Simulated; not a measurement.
Program: an electronic-structure code.

Input:

```yaml
crystal:
  lattice:
    - [5.46295, 0.0, 0.0]
    - [0.0, 5.46295, 0.0]
    - [0.0, 0.0, 15.097213]
  atoms:
    - { symbol: Ca, position: [0.0, 0.0, 0.0662374] }
    - { symbol: F, position: [0.06241311, 0.872718, 0.23101309] }
    - { symbol: F, position: [0.2277355, 0.31388653, 0.32834038] }
    - { symbol: Ca, position: [-0.05330488, 0.49493559, 0.23470357] }
    - { symbol: F, position: [0.22633338, 0.27836749, 0.14131917] }
    - { symbol: F, position: [0.34823168, 0.84592638, 0.02743923] }
    - { symbol: Ca, position: [0.4176901, 0.03502682, 0.24655788] }
    - { symbol: F, position: [0.88626419, 0.62531493, 0.08625571] }
    - { symbol: F, position: [0.73090785, 0.22447494, -0.00815547] }
    - { symbol: Ca, position: [0.5, 0.5, 0.0662374] }
    - { symbol: F, position: [0.72249438, 0.19600202, 0.17428428] }
    - { symbol: F, position: [0.54817324, 0.66049453, 0.21622994] }
    - { symbol: S, position: [0.7019632, 0.47608034, 0.4241979] }
    - { symbol: H, position: [0.65575376, 0.71349771, 0.44318707] }
    - { symbol: H, position: [0.46997874, 0.43693724, 0.38973724] }
basis:
  ecutwfc: 420.0
kpoints:
  mp_grid: { grid: [3, 3, 1] }
hamiltonian:
  xc: pbe
  dispersion: d3bj
  pseudopotentials: { kind: paw, paw: { folder: soft_1 } }
scf:
  occupations: { method: gaussian, width: 0.05 }
  lower_state_search: "off"
  max_iter: 52
neb:
  images: 5
  f_tol: 0.03
  initial_path: idpp
  max_iterations: 8
  constraints: [{ sites: [0, 9] }]
  final_atoms:
    - { symbol: Ca, position: [0.0, 0.0, 0.0662374] }
    - { symbol: F, position: [0.06241311, 0.872718, 0.23101309] }
    - { symbol: F, position: [0.2277355, 0.31388653, 0.32834038] }
    - { symbol: Ca, position: [-0.05330488, 0.49493559, 0.23470357] }
    - { symbol: F, position: [0.22633338, 0.27836749, 0.14131917] }
    - { symbol: F, position: [0.34823168, 0.84592638, 0.02743923] }
    - { symbol: Ca, position: [0.4176901, 0.03502682, 0.24655788] }
    - { symbol: F, position: [0.88626419, 0.62531493, 0.08625571] }
    - { symbol: F, position: [0.73090785, 0.22447494, -0.00815547] }
    - { symbol: Ca, position: [0.5, 0.5, 0.0662374] }
    - { symbol: F, position: [0.72249438, 0.19600202, 0.17428428] }
    - { symbol: F, position: [0.54817324, 0.66049453, 0.21622994] }
    - { symbol: S, position: [0.7019632, 0.47608034, 0.4241979] }
    - { symbol: H, position: [0.65575376, 0.71349771, 0.44318707] }
    - { symbol: H, position: [0.46997874, 0.43693724, 0.38973724] }
  order_check: true
```

Run as:

```bash
$ dft run input.yaml --threads 2 --pin off --max-ram 5120MiB --backend cpu --events-out ev --progress --plain --runs-dir out
```

**Question.** Does this input run?

**Answer.** The input was rejected before any iteration.

```
Error: invalid value for `neb.final_atoms`: is identical to crystal.atoms — the two endpoints must differ for a path to exist
```

Cost: the PBE-D3(BJ) path search behind this (15 atoms in its input) lasted 0.03 s of wall time on 2 threads of Arm Neoverse V1. The host was shared, so the time is rough. The program was a development build.
